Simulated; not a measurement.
# K2Pd: symmetry broken, then relaxed, part 2 of 3

This session takes K2Pd and sets out to relax the cell, disturb the structure and relax it again and break the symmetry and see whether a relaxation comes back.

DFT PBEsol, scalar-relativistic, plane waves, PAW. The steps go on from the part before.

### Step 3. Full relaxation

The input, input.yaml:

```yaml
crystal:
  lattice:
    - [5.667087, 0.0, 0.0]
    - [0.0, 5.667087, 0.0]
    - [0.0, 0.0, 3.665316]
  atoms:
    - { symbol: K, position: [0.0, 0.5, 0.5] }
    - { symbol: K, position: [0.5, 0.0, 0.5] }
    - { symbol: Pd, position: [0.0, 0.0, 0.0] }
basis:
  ecutwfc: 420
kpoints:
  mp_grid: { grid: [8, 8, 12] }
hamiltonian:
  xc: pbesol
scf:
  occupations: { method: gaussian, width: 0.1 }
output:
  forces: true
  stress: true
  eigenvalues: true
  write_density: true
  write_potential: true
  elf: true
  volumetric_format: npy
relax:
  adjacent_minimum: "off"
  f_tol: 0.005
  max_steps: 80
  cell: { stress_tol: 0.05 }
```

Run with:

```console
$ dft run input.yaml --threads 1 --pin off --max-ram 2560MiB --backend cpu --events-out ev --progress --plain --runs-dir out
```

Output:

```text
Warning: RAYON_NUM_THREADS=1 ignored (pool sized by the plan → 1); use --threads N
Engine: dft, x86_64-unknown-linux-gnu
Pseudopotentials: kind: paw
Pseudopotential: K, paw, valence charge 9, recommended cutoff 420 eV (normal), K.paw
Pseudopotential: Pd, paw, valence charge 18, recommended cutoff 420 eV (normal), Pd.paw
Functional definition: PBEsol
  exchange = pbesol_x
  correlation = pbesol_c
Crystal: 3 atoms, lattice volume = 117.715 Å³
Basis set: ecut = 420 eV, 2313 PW (Γ), exchange–correlation on 80×80×50 points (8 copies of the dense FFT grid, shifted against one another)
Bands: 22, of which v1, the nominal top of the filled ones, is band 18 counted from 1 (17 counted from 0)
Symmetry: 16 space group operations
Space group: P4/mmm (ITA 123), of the structure as read, at distance tolerance 4.9e-5 Å
k-points: 105 of 768
Non-local potential: K, projectors of the file, l = 0: 3, l = 1: 2, l = 2: 2
Non-local potential: Pd, projectors of the file, l = 0: 2, l = 1: 2, l = 2: 2, l = 3: 1
PAW form: soft (Blöchl's): semilocal exchange-correlation on the pseudo side does not see the compensation charge
PAW frozen core: K, regenerated for the run's functional, and the local potential with it (the file was generated under x = pbe(κ = 0.804, μ = 0.2195149727645171), c = pbe(β = 0.06672455060314922))
PAW frozen core: Pd, regenerated for the run's functional, and the local potential with it (the file was generated under x = pbe(κ = 0.804, μ = 0.2195149727645171), c = pbe(β = 0.06672455060314922))
PAW one-centre angular grid: K, 110 points (default); XC on 64 Gauss nodes
PAW one-centre angular grid: Pd, 590 points (default); XC on 64 Gauss nodes
Initial density: superposition of atomic densities (neutral atoms: chi_scale 0, normalization atom), corrected by the library's trained network
Initial wavefunctions: pseudopotential atomic-orbital guess
Functional: x = pbesol(κ = 0.804, μ = 0.12345679012345678), c = pbesol(β = 0.046)
SCF iter   1: F=—  HF=-9937.994054 eV  |F-HF|=—  |Δ(HF+E_count)|=         —  Δρ=4.56e-3  dr2=3.30e-2  ethr=1.77e-3  ⟨swp⟩=5.5  Hψ=10452  notcnv=0
preconditioner: auto → LDOS  [metal: Δε(μ)=0.025 eV  Ē_g=10.201 eV  σ=0.100 eV  W_gap=0.14  n_scr=22 (ndim 8)  ℏωp=16.8 eV  f_vac=0.180  D(μ)=1.57/eV (n_scr^D=4)  β→1.0]
SCF iter   2: F=—  HF=-9937.998480 eV  |F-HF|=—  |Δ(HF+E_count)|=   4.43e-3  Δρ=6.15e-3  dr2=5.18e-2  ethr=9.17e-5  ⟨swp⟩=2.0  Hψ=5164  notcnv=0
SCF iter   3: F=—  HF=-9937.990288 eV  |F-HF|=—  |Δ(HF+E_count)|=   8.19e-3  Δρ=1.43e-3  dr2=2.85e-3  ethr=9.17e-5  ⟨swp⟩=2.0  Hψ=4080  notcnv=0
SCF iter   4: F=—  HF=-9937.989823 eV  |F-HF|=—  |Δ(HF+E_count)|=   4.65e-4  Δρ=1.41e-4  dr2=3.53e-5  ethr=7.91e-6  ⟨swp⟩=2.0  Hψ=2919  notcnv=0
SCF iter   5: F=—  HF=-9937.989857 eV  |F-HF|=—  |Δ(HF+E_count)|=   3.35e-5  Δρ=5.76e-5  dr2=6.86e-6  ethr=9.82e-8  ⟨swp⟩=3.0  Hψ=4221  notcnv=0
SCF iter   6: F=—  HF=-9937.989857 eV  |F-HF|=—  |Δ(HF+E_count)|=   1.70e-7  Δρ=1.52e-5  dr2=4.44e-7  ethr=1.91e-8  ⟨swp⟩=2.7  Hψ=3740  notcnv=0
SCF iter   7: F=-9937.989857 eV  HF=-9937.989857 eV  |F-HF|=2.02e-9  |Δ(HF+E_count)|=   3.17e-8  Δρ=2.78e-6  dr2=1.29e-8  ethr=2.78e-10  ⟨swp⟩=8.9  Hψ=14265  notcnv=0
SCF 1 converged in 7 iterations: F = -9937.989857 eV  dr2 = 1.29e-8
relax step   1: F+E_penalty+E_count = -9937.98985715 eV  Δ(F+E_penalty+E_count) = +0.000e0 eV  max|allowed force component| = 1.571e-29 eV/Å  Δτ_max = 0.0000 Å  P = -0.918 GPa  Ω = 117.715 Å³  (7 SCF iters, dr2 threshold 1.00e-7 eV, accepted)
Crystal: 3 atoms, lattice volume = 114.596 Å³
Basis set: ecut = 420 eV, 2225 PW (Γ), exchange–correlation on 80×80×50 points (8 copies of the dense FFT grid, shifted against one another)
Initial density: handed on by an earlier stage of this run
Initial wavefunctions: those handed on with the density
iter 1 solved again at ethr=1.20e-4 eV; its pass at ethr=3.10e-3 eV (dr2=4.33e-2 eV) is discarded
SCF iter   1: F=—  HF=-9938.012926 eV  |F-HF|=—  |Δ(HF+E_count)|=         —  Δρ=4.14e-3  dr2=4.09e-2  ethr=1.20e-4  ⟨swp⟩=1.0  Hψ=12136  notcnv=0
preconditioner: auto → LDOS  [metal: Δε(μ)=0.020 eV  Ē_g=10.247 eV  σ=0.100 eV  W_gap=0.11  n_scr=22 (ndim 8)  ℏωp=17.0 eV  f_vac=0.176  D(μ)=1.44/eV (n_scr^D=4)  β→1.0]
SCF iter   2: F=—  HF=-9938.016360 eV  |F-HF|=—  |Δ(HF+E_count)|=   3.43e-3  Δρ=6.45e-3  dr2=5.78e-2  ethr=1.14e-4  ⟨swp⟩=2.0  Hψ=3540  notcnv=0
SCF iter   3: F=—  HF=-9938.007801 eV  |F-HF|=—  |Δ(HF+E_count)|=   8.56e-3  Δρ=2.30e-3  dr2=6.69e-3  ethr=1.14e-4  ⟨swp⟩=2.0  Hψ=3307  notcnv=0
SCF iter   4: F=—  HF=-9938.006728 eV  |F-HF|=—  |Δ(HF+E_count)|=   1.07e-3  Δρ=7.97e-5  dr2=1.66e-5  ethr=1.86e-5  ⟨swp⟩=2.0  Hψ=2920  notcnv=0
SCF iter   5: F=—  HF=-9938.006758 eV  |F-HF|=—  |Δ(HF+E_count)|=   2.98e-5  Δρ=1.85e-5  dr2=3.58e-7  ethr=4.60e-8  ⟨swp⟩=2.0  Hψ=4103  notcnv=0
SCF iter   6: F=-9938.006758 eV  HF=-9938.006758 eV  |F-HF|=8.38e-8  |Δ(HF+E_count)|=   1.35e-7  Δρ=8.89e-6  dr2=1.02e-7  ethr=8.33e-10  ⟨swp⟩=9.2  Hψ=15274  notcnv=0
SCF 2 converged in 6 iterations: F = -9938.006758 eV  dr2 = 1.02e-7
relax step   2: F+E_penalty+E_count = -9938.00675829 eV  Δ(F+E_penalty+E_count) = -1.690e-2 eV  max|allowed force component| = 1.755e-29 eV/Å  Δτ_max = 0.0000 Å  P = -0.663 GPa  Ω = 114.596 Å³  energy of the carried Pulay correction = +1.027e-4 eV  (6 SCF iters, dr2 threshold 3.00e-7 eV, accepted)
Crystal: 3 atoms, lattice volume = 105.884 Å³
Basis set: ecut = 420 eV, 2079 PW (Γ), exchange–correlation on 80×80×50 points (8 copies of the dense FFT grid, shifted against one another)
iter 1 solved again at ethr=9.99e-4 eV; its pass at ethr=3.10e-3 eV (dr2=3.60e-1 eV) is discarded
SCF iter   1: F=—  HF=-9938.085785 eV  |F-HF|=—  |Δ(HF+E_count)|=         —  Δρ=1.31e-2  dr2=3.63e-1  ethr=9.99e-4  ⟨swp⟩=1.0  Hψ=12313  notcnv=0
preconditioner: auto → LDOS  [metal: Δε(μ)=0.025 eV  Ē_g=10.316 eV  σ=0.100 eV  W_gap=0.14  n_scr=22 (ndim 8)  ℏωp=17.7 eV  f_vac=0.161  D(μ)=0.93/eV (n_scr^D=4)  β→1.0]
SCF iter   2: F=—  HF=-9938.167029 eV  |F-HF|=—  |Δ(HF+E_count)|=   8.12e-2  Δρ=2.37e-2  dr2=7.55e-1  ethr=9.99e-4  ⟨swp⟩=3.0  Hψ=4850  notcnv=0
SCF iter   3: F=—  HF=-9938.052359 eV  |F-HF|=—  |Δ(HF+E_count)|=   1.15e-1  Δρ=9.98e-3  dr2=1.31e-1  ethr=9.99e-4  ⟨swp⟩=2.0  Hψ=3941  notcnv=0
SCF iter   4: F=—  HF=-9938.030594 eV  |F-HF|=—  |Δ(HF+E_count)|=   2.18e-2  Δρ=7.96e-4  dr2=1.39e-3  ethr=3.63e-4  ⟨swp⟩=2.0  Hψ=3289  notcnv=0
SCF iter   5: F=—  HF=-9938.030510 eV  |F-HF|=—  |Δ(HF+E_count)|=   8.36e-5  Δρ=1.84e-4  dr2=4.78e-5  ethr=3.85e-6  ⟨swp⟩=1.6  Hψ=3236  notcnv=0  defer=1
SCF iter   6: F=—  HF=-9938.030524 eV  |F-HF|=—  |Δ(HF+E_count)|=   1.32e-5  Δρ=6.46e-5  dr2=5.46e-6  ethr=1.33e-7  ⟨swp⟩=2.0  Hψ=2908  notcnv=0  defer=1
SCF iter   7: F=—  HF=-9938.030523 eV  |F-HF|=—  |Δ(HF+E_count)|=   7.41e-7  Δρ=1.87e-5  dr2=4.51e-7  ethr=1.52e-8  ⟨swp⟩=2.0  Hψ=2715  notcnv=0  defer=1
SCF iter   8: F=-9938.030523 eV  HF=-9938.030523 eV  |F-HF|=6.55e-11  |Δ(HF+E_count)|=   5.78e-8  Δρ=1.48e-6  dr2=3.46e-9  ethr=8.33e-10  ⟨swp⟩=8.4  Hψ=13594  notcnv=0
SCF 3 converged in 8 iterations: F = -9938.030523 eV  dr2 = 3.46e-9
relax step   3: F+E_penalty+E_count = -9938.03052289 eV  Δ(F+E_penalty+E_count) = -2.376e-2 eV  max|allowed force component| = 2.104e-30 eV/Å  Δτ_max = 0.0000 Å  P = +0.252 GPa  Ω = 105.884 Å³  energy of the carried Pulay correction = +4.070e-4 eV  (8 SCF iters, dr2 threshold 3.00e-7 eV, accepted)
Crystal: 3 atoms, lattice volume = 106.686 Å³
Basis set: ecut = 420 eV, 2063 PW (Γ), exchange–correlation on 80×80×50 points (8 copies of the dense FFT grid, shifted against one another)
iter 1 solved again at ethr=2.33e-6 eV; its pass at ethr=3.10e-3 eV (dr2=8.38e-4 eV) is discarded
SCF iter   1: F=—  HF=-9938.036231 eV  |F-HF|=—  |Δ(HF+E_count)|=         —  Δρ=1.04e-3  dr2=9.53e-4  ethr=2.33e-6  ⟨swp⟩=2.0  Hψ=14026  notcnv=0
preconditioner: auto → LDOS  [metal: Δε(μ)=0.072 eV  Ē_g=10.408 eV  σ=0.100 eV  W_gap=0.38  n_scr=22 (ndim 8)  ℏωp=17.6 eV  f_vac=0.168  D(μ)=0.97/eV (n_scr^D=4)  β→1.0]
SCF iter   2: F=—  HF=-9938.036431 eV  |F-HF|=—  |Δ(HF+E_count)|=   2.00e-4  Δρ=1.25e-3  dr2=2.33e-3  ethr=2.33e-6  ⟨swp⟩=2.2  Hψ=4114  notcnv=0  recentre
SCF iter   3: F=—  HF=-9938.036064 eV  |F-HF|=—  |Δ(HF+E_count)|=   3.67e-4  Δρ=4.46e-4  dr2=2.36e-4  ethr=2.33e-6  ⟨swp⟩=2.0  Hψ=4093  notcnv=0
SCF iter   4: F=—  HF=-9938.036051 eV  |F-HF|=—  |Δ(HF+E_count)|=   1.25e-5  Δρ=6.42e-5  dr2=1.08e-5  ethr=6.56e-7  ⟨swp⟩=2.0  Hψ=2917  notcnv=0
SCF iter   5: F=-9938.036052 eV  HF=-9938.036052 eV  |F-HF|=1.56e-8  |Δ(HF+E_count)|=   8.61e-7  Δρ=9.71e-6  dr2=2.89e-7  ethr=8.33e-10  ⟨swp⟩=7.3  Hψ=15508  notcnv=0
SCF 4 converged in 5 iterations: F = -9938.036052 eV  dr2 = 2.89e-7
relax step   4: F+E_penalty+E_count = -9938.03605203 eV  Δ(F+E_penalty+E_count) = -5.529e-3 eV  max|allowed force component| = 4.418e-29 eV/Å  Δτ_max = 0.0000 Å  P = +0.082 GPa  Ω = 106.686 Å³  energy of the carried Pulay correction = +3.806e-4 eV  (5 SCF iters, dr2 threshold 3.00e-7 eV, accepted)
Crystal: 3 atoms, lattice volume = 106.846 Å³
Basis set: ecut = 420 eV, 2095 PW (Γ), exchange–correlation on 80×80×50 points (8 copies of the dense FFT grid, shifted against one another)
iter 1 solved again at ethr=4.84e-6 eV; its pass at ethr=3.10e-3 eV (dr2=1.74e-3 eV) is discarded
SCF iter   1: F=—  HF=-9938.038579 eV  |F-HF|=—  |Δ(HF+E_count)|=         —  Δρ=1.14e-3  dr2=1.29e-3  ethr=4.84e-6  ⟨swp⟩=2.0  Hψ=13849  notcnv=0
preconditioner: auto → LDOS  [metal: Δε(μ)=0.022 eV  Ē_g=10.412 eV  σ=0.100 eV  W_gap=0.12  n_scr=22 (ndim 8)  ℏωp=17.6 eV  f_vac=0.169  D(μ)=1.05/eV (n_scr^D=4)  β→1.0]
SCF iter   2: F=—  HF=-9938.038464 eV  |F-HF|=—  |Δ(HF+E_count)|=   1.15e-4  Δρ=7.54e-4  dr2=6.27e-4  ethr=3.58e-6  ⟨swp⟩=2.0  Hψ=4095  notcnv=0
SCF iter   3: F=—  HF=-9938.038426 eV  |F-HF|=—  |Δ(HF+E_count)|=   3.82e-5  Δρ=5.83e-4  dr2=4.86e-4  ethr=1.74e-6  ⟨swp⟩=2.0  Hψ=4084  notcnv=0
SCF iter   4: F=—  HF=-9938.038359 eV  |F-HF|=—  |Δ(HF+E_count)|=   6.69e-5  Δρ=2.43e-4  dr2=8.43e-5  ethr=1.35e-6  ⟨swp⟩=1.9  Hψ=2539  notcnv=0
SCF iter   5: F=—  HF=-9938.038377 eV  |F-HF|=—  |Δ(HF+E_count)|=   1.78e-5  Δρ=4.51e-5  dr2=3.59e-6  ethr=2.34e-7  ⟨swp⟩=2.0  Hψ=2811  notcnv=0
SCF iter   6: F=-9938.038376 eV  HF=-9938.038376 eV  |F-HF|=2.65e-8  |Δ(HF+E_count)|=   2.72e-7  Δρ=4.91e-6  dr2=4.92e-8  ethr=2.93e-10  ⟨swp⟩=6.4  Hψ=14636  notcnv=0
the search or the solves at the SCF's close seem to have found levels that the self-consistency loop had missed (the run counts 3). By its estimate they hold under 1e-12 electrons; where the run keeps them, the occupations were computed again with them
SCF 5 converged in 6 iterations: F = -9938.038376 eV  dr2 = 4.92e-8
relax step   5: F+E_penalty+E_count = -9938.03837644 eV  Δ(F+E_penalty+E_count) = -2.324e-3 eV  max|allowed force component| = 8.592e-29 eV/Å  Δτ_max = 0.0000 Å  P = +0.004 GPa  Ω = 106.846 Å³  energy of the carried Pulay correction = +3.772e-4 eV  (6 SCF iters, dr2 threshold 1.06e-7 eV, accepted)
Crystal: 3 atoms, lattice volume = 106.668 Å³
iter 1 solved again at ethr=2.07e-6 eV; its pass at ethr=3.10e-3 eV (dr2=7.46e-4 eV) is discarded
SCF iter   1: F=—  HF=-9938.038638 eV  |F-HF|=—  |Δ(HF+E_count)|=         —  Δρ=6.48e-4  dr2=6.90e-4  ethr=2.07e-6  ⟨swp⟩=2.0  Hψ=13770  notcnv=0
preconditioner: auto → LDOS  [metal: Δε(μ)=0.062 eV  Ē_g=10.424 eV  σ=0.100 eV  W_gap=0.33  n_scr=22 (ndim 8)  ℏωp=17.6 eV  f_vac=0.168  D(μ)=1.10/eV (n_scr^D=4)  β→1.0]
SCF iter   2: F=—  HF=-9938.038718 eV  |F-HF|=—  |Δ(HF+E_count)|=   7.92e-5  Δρ=9.41e-4  dr2=1.14e-3  ethr=1.92e-6  ⟨swp⟩=2.0  Hψ=4054  notcnv=0
SCF iter   3: F=—  HF=-9938.038526 eV  |F-HF|=—  |Δ(HF+E_count)|=   1.91e-4  Δρ=1.29e-4  dr2=1.69e-5  ethr=1.92e-6  ⟨swp⟩=2.0  Hψ=2884  notcnv=0
SCF iter   4: F=—  HF=-9938.038551 eV  |F-HF|=—  |Δ(HF+E_count)|=   2.51e-5  Δρ=1.84e-5  dr2=1.02e-6  ethr=4.71e-8  ⟨swp⟩=2.0  Hψ=3468  notcnv=0
SCF iter   5: F=—  HF=-9938.038552 eV  |F-HF|=—  |Δ(HF+E_count)|=   1.15e-6  Δρ=5.69e-6  dr2=6.07e-8  ethr=2.84e-9  ⟨swp⟩=2.0  Hψ=2788  notcnv=0
SCF iter   6: F=-9938.038552 eV  HF=-9938.038552 eV  |F-HF|=5.17e-10  |Δ(HF+E_count)|=   5.58e-9  Δρ=1.13e-6  dr2=1.74e-9  ethr=2.53e-11  ⟨swp⟩=7.0  Hψ=12274  notcnv=0
SCF 6 converged in 6 iterations: F = -9938.038552 eV  dr2 = 1.74e-9
relax step   6: F+E_penalty+E_count = -9938.03855234 eV  Δ(F+E_penalty+E_count) = -1.759e-4 eV  max|allowed force component| = 1.867e-29 eV/Å  Δτ_max = 0.0000 Å  P = +0.007 GPa  Ω = 106.668 Å³  energy of the carried Pulay correction = +3.844e-4 eV  (6 SCF iters, dr2 threshold 9.10e-9 eV, accepted)
Basis set: ecut = 420 eV, 2095 PW (Γ), exchange–correlation on 80×80×48 points (8 copies of the dense FFT grid, shifted against one another)
Initial wavefunctions: pseudopotential atomic-orbital guess (no wavefunctions were taken with the density)
iter 1 solved again at ethr=1.22e-7 eV; its pass at ethr=3.10e-3 eV (dr2=4.41e-5 eV) is discarded
SCF iter   1: F=—  HF=-9938.037972 eV  |F-HF|=—  |Δ(HF+E_count)|=         —  Δρ=1.01e-4  dr2=1.58e-6  ethr=1.22e-7  ⟨swp⟩=3.2  Hψ=16483  notcnv=0
preconditioner: auto → LDOS  [metal: Δε(μ)=0.053 eV  Ē_g=10.429 eV  σ=0.100 eV  W_gap=0.28  n_scr=22 (ndim 8)  ℏωp=17.6 eV  f_vac=0.168  D(μ)=1.09/eV (n_scr^D=4)  β→1.0]
SCF iter   2: F=—  HF=-9938.038011 eV  |F-HF|=—  |Δ(HF+E_count)|=   3.89e-5  Δρ=4.52e-5  dr2=2.00e-6  ethr=4.40e-9  ⟨swp⟩=2.0  Hψ=4196  notcnv=0
SCF iter   3: F=—  HF=-9938.038011 eV  |F-HF|=—  |Δ(HF+E_count)|=   9.62e-8  Δρ=3.89e-5  dr2=2.02e-6  ethr=4.40e-9  ⟨swp⟩=2.0  Hψ=4193  notcnv=0
SCF iter   4: F=—  HF=-9938.038011 eV  |F-HF|=—  |Δ(HF+E_count)|=   2.68e-7  Δρ=1.70e-5  dr2=3.73e-7  ethr=4.40e-9  ⟨swp⟩=2.0  Hψ=2639  notcnv=0
SCF iter   5: F=—  HF=-9938.038011 eV  |F-HF|=—  |Δ(HF+E_count)|=   6.03e-8  Δρ=3.45e-6  dr2=1.53e-8  ethr=1.04e-9  ⟨swp⟩=2.0  Hψ=2817  notcnv=0
SCF iter   6: F=—  HF=-9938.038011 eV  |F-HF|=—  |Δ(HF+E_count)|=   2.24e-9  Δρ=3.28e-7  dr2=1.41e-10  ethr=4.25e-11  ⟨swp⟩=2.0  Hψ=2890  notcnv=0
SCF iter   7: F=-9938.038011 eV  HF=-9938.038011 eV  |F-HF|=1.82e-12  |Δ(HF+E_count)|=    0.00e0  Δρ=3.81e-8  dr2=1.99e-12  ethr=1.00e-12  ⟨swp⟩=5.7  Hψ=9773  notcnv=0
SCF 7 converged in 7 iterations: F = -9938.038011 eV  dr2 = 1.99e-12
relax step   7: F+E_penalty+E_count = -9938.03801062 eV  Δ(F+E_penalty+E_count) = +5.417e-4 eV  max|allowed force component| = 1.558e-29 eV/Å  Δτ_max = 0.0000 Å  P = +0.009 GPa  Ω = 106.668 Å³  stress off target by 1.01e-2 GPa  SCF on the basis re-selected at this cell (its energy is not comparable with the rows above)  (7 SCF iters)
basis re-selected at this cell: Δ(F+E_penalty+E_count) = +5.417e-4 eV, ΔP = +0.002 GPa vs the last step (what re-selecting the basis moved, of the pressure what is left beyond the Pulay correction that the steps carried, after the strain that the cell walked since its last selection, with what the two solves' SCF thresholds leave and, on support functions, any second-order correction that the steps lacked; it is no measure of the basis error at this ecutwfc). The dense FFT grid was sized anew with the basis: this SCF ran on 40×40×24 points, the steps before it on 40×40×25, so part of this shift can come from that change (see relax.cell in the input reference). This SCF's stress stands 1.01e-2 GPa from its target on what of the cell is left free (relax.cell.stress_tol is 5.00e-2 GPa) and its largest allowed force component is 1.56e-29 eV/Å (relax.f_tol is 5.00e-3 eV/Å): within both
SCF converged after 7 iterations
Free energy (F): -9938.038011 eV
Harris-Foulkes:  -9938.038011 eV  (|F-HF|=1.82e-12)
Internal energy: -9938.032576 eV  (E = F + TS)
E sigma→0 (E₀):  -9938.035293 eV
Entropy (-TS):   -0.005434 eV (-1.811 meV/atom)
Fermi energy:    5.692954 eV
--- Per-component energies (eV) ---
  E_band       = -576.916981
  E_kinetic    = 1024.849570
  E_local      = -4936.463530  (includes V_loc(G=0)·N_el)
  E_nonlocal   = 248.609452
  E_hartree    = 2007.373670
  E_xc         = -432.889810
  E_vxc        = -536.158342  (∫ρ·V_xc dr)
  E_paw        = -5210.744272  (= ΣΔE_a)
  E_vpaw       = -392.501641  (= ΣTr[D̂ρ^β])
  E_aug_tail   = 0.000207  (compensation charges beyond the density's cutoff)
  E_ewald      = -2639.286157
  E_core_change = 0.518294  (= ΣΔE_core)
  E_smearing   = -0.005434  (= −TS)
  E_closure    = 0.000000  (closes the sum)
  Σ components = -9938.038011   (vs F -9938.038011, Δ=0.00e0)
--- Forces (eV/Å), atoms counted from 1 ---
  atom   1  K      0.00000000    -0.00000000     0.00000000
  atom   2  K      0.00000000     0.00000000     0.00000000
  atom   3  Pd    -0.00000000     0.00000000     0.00000000
  max |Σ_I F_I| component: 2.46e-29 eV/Å
--- Stress (GPa, compression-positive) ---
        0.008884       0.000000       0.000000
        0.000000       0.008884       0.000000
        0.000000       0.000000       0.010111
  P = ⅓ Tr σ = 0.0093 GPa (0.093 kbar)
--- Band table (eV; the first three rows and the last of 105) ---
  k-point 0: bands = ["-77.4872", "-43.2705", "-43.2705", "-43.2691", "-25.5025", "-25.4783", "-9.1754", "-9.1754", "-8.9396", "-8.9396", "-8.7625", "-8.7386", "2.4175", "3.4085", "3.7574", "3.8114", "4.4080", "4.4080", "6.2910", "7.9021", "7.9021", "9.1412"]
  k-point 1: bands = ["-77.4871", "-43.2707", "-43.2704", "-43.2704", "-25.4966", "-25.4726", "-9.1681", "-9.1681", "-8.9334", "-8.9334", "-8.8188", "-8.7917", "2.5450", "3.4736", "3.7840", "3.8298", "4.3610", "4.3610", "6.3652", "7.9037", "7.9037", "9.3356"]
  k-point 2: bands = ["-77.4869", "-43.2750", "-43.2701", "-43.2701", "-25.4806", "-25.4570", "-9.1480", "-9.1480", "-8.9692", "-8.9338", "-8.9164", "-8.9164", "2.9167", "3.6531", "3.8529", "3.8805", "4.2387", "4.2387", "6.5912", "7.8908", "7.8908", "9.6892"]
  k-point 104: bands = ["-77.4861", "-43.2927", "-43.2686", "-43.2686", "-25.4032", "-25.4032", "-9.5022", "-9.5022", "-9.1276", "-8.9653", "-8.9500", "-8.7730", "3.5317", "3.5317", "3.8987", "3.9293", "4.0260", "6.6379", "7.4975", "8.0564", "9.0753", "9.0753"]
--- Relaxed structure (6 steps of the walk, 6 accepted, 1 SCFs on fresh bases) ---
  F+E_penalty+E_count = -9938.03801062 eV   max|allowed force component| = 1.558e-29 eV/Å   (the final SCF, on the basis selected at the relaxed cell)
  cell:  # Å, volume = 106.6675 Å³
    - [5.656801726491663, 0.0, 0.0]
    - [0.0, 5.656801726491663, 0.0]
    - [0.0, 0.0, 3.3334218237219386]
  atoms:
    - { symbol: K, position: [6.675621271380507e-36, 0.5, 0.49999999999999994] }
    - { symbol: K, position: [0.5, 2.7103506352989735e-37, 0.49999999999999994] }
    - { symbol: Pd, position: [-4.60621324805147e-36, -2.7656639135703817e-37, 0.0] }
```

It took 3.6 min on 1 thread of Intel Xeon at 2.50GHz (Skylake/Cascade Lake), shared host; peak memory 0.54 GiB.

The steps of the relaxation:

| step | energy from step 1 (eV/cell) | largest force component (eV/Å) | pressure (GPa) | volume (Å³) |
| --- | --- | --- | --- | --- |
| 1 | 0.0000 | 0.0000 | -0.92 | 117.71 |
| 2 | -0.0169 | 0.0000 | -0.66 | 114.60 |
| 3 | -0.0407 | 0.0000 | 0.25 | 105.88 |
| 4 | -0.0462 | 0.0000 | 0.08 | 106.69 |
| 5 | -0.0485 | 0.0000 | 0.00 | 106.85 |
| 6 | -0.0487 | 0.0000 | 0.01 | 106.67 |
| 7 | -0.0482 | 0.0000 | 0.01 | 106.67 |

Step 1 is the start. Step 7 repeats the geometry before it on a plane-wave basis chosen anew for that cell, so its energy need not be comparable with the rows above.

|  | before | after | change |
| --- | --- | --- | --- |
| a (Å) | 5.667 | 5.657 | -0.2 % |
| b (Å) | 5.667 | 5.657 | -0.2 % |
| c (Å) | 3.665 | 3.333 | -9.1 % |
| volume (Å³/atom) | 39.24 | 35.56 | -9.4 % |
| shortest distance (Å) | 3.375 | 3.283 | -2.7 % |
| space group (0.01 Å) | P4/mmm | P4/mmm | same |

The run keeps the 16 symmetry operations of the start, so it could not have lowered the symmetry.

Density in a lattice plane of the grid's cell (edges 5.66 and 3.33 Å, at 0.000 of the third edge), which holds K and Pd.

Ten even steps from '0' (0.04 e/Å³) to '9' (13.95 e/Å³):
```
874100000000000000000147
432000000000000000000023
100000000000000000000000
000000000011111000000000
000000000012221000000000
000000000122222100000000
000000000012221000000000
000000000011111000000000
100000000000000000000000
432000000000000000000023
874100000000000000000147
996200000000000000000269
```
Columns run along the first of these edges and rows up along the second, over one cell in 24 and 12 even steps from the bottom left corner. Atoms in the plane (fractional): K at (0.50, 0.50), Pd at (1.00, 0.00).

ELF in the same plane.

Values, 8 rows by 12 columns:
```
0.48 0.54 0.33 0.23 0.07 0.11 0.23 0.11 0.07 0.23 0.33 0.54
0.39 0.33 0.24 0.12 0.15 0.71 0.83 0.71 0.15 0.12 0.24 0.33
0.19 0.21 0.20 0.07 0.52 0.87 0.81 0.87 0.52 0.07 0.20 0.21
0.24 0.25 0.20 0.07 0.67 0.85 0.58 0.85 0.67 0.07 0.20 0.25
0.19 0.21 0.20 0.07 0.52 0.87 0.81 0.87 0.52 0.07 0.20 0.21
0.39 0.33 0.24 0.12 0.15 0.71 0.83 0.71 0.15 0.12 0.24 0.33
0.48 0.54 0.33 0.23 0.07 0.11 0.23 0.11 0.07 0.23 0.33 0.54
0.23 0.49 0.38 0.27 0.14 0.02 0.02 0.02 0.14 0.27 0.38 0.49
```
Columns run along the first of these edges and rows up along the second, over one cell in 12 and 8 even steps from the bottom left corner. Atoms in the plane (fractional): K at (0.50, 0.50), Pd at (1.00, 0.00).

Both are smooth fields of the valence electrons: close to the nuclei they are not physical.

(Continued in part 3 of 3.)
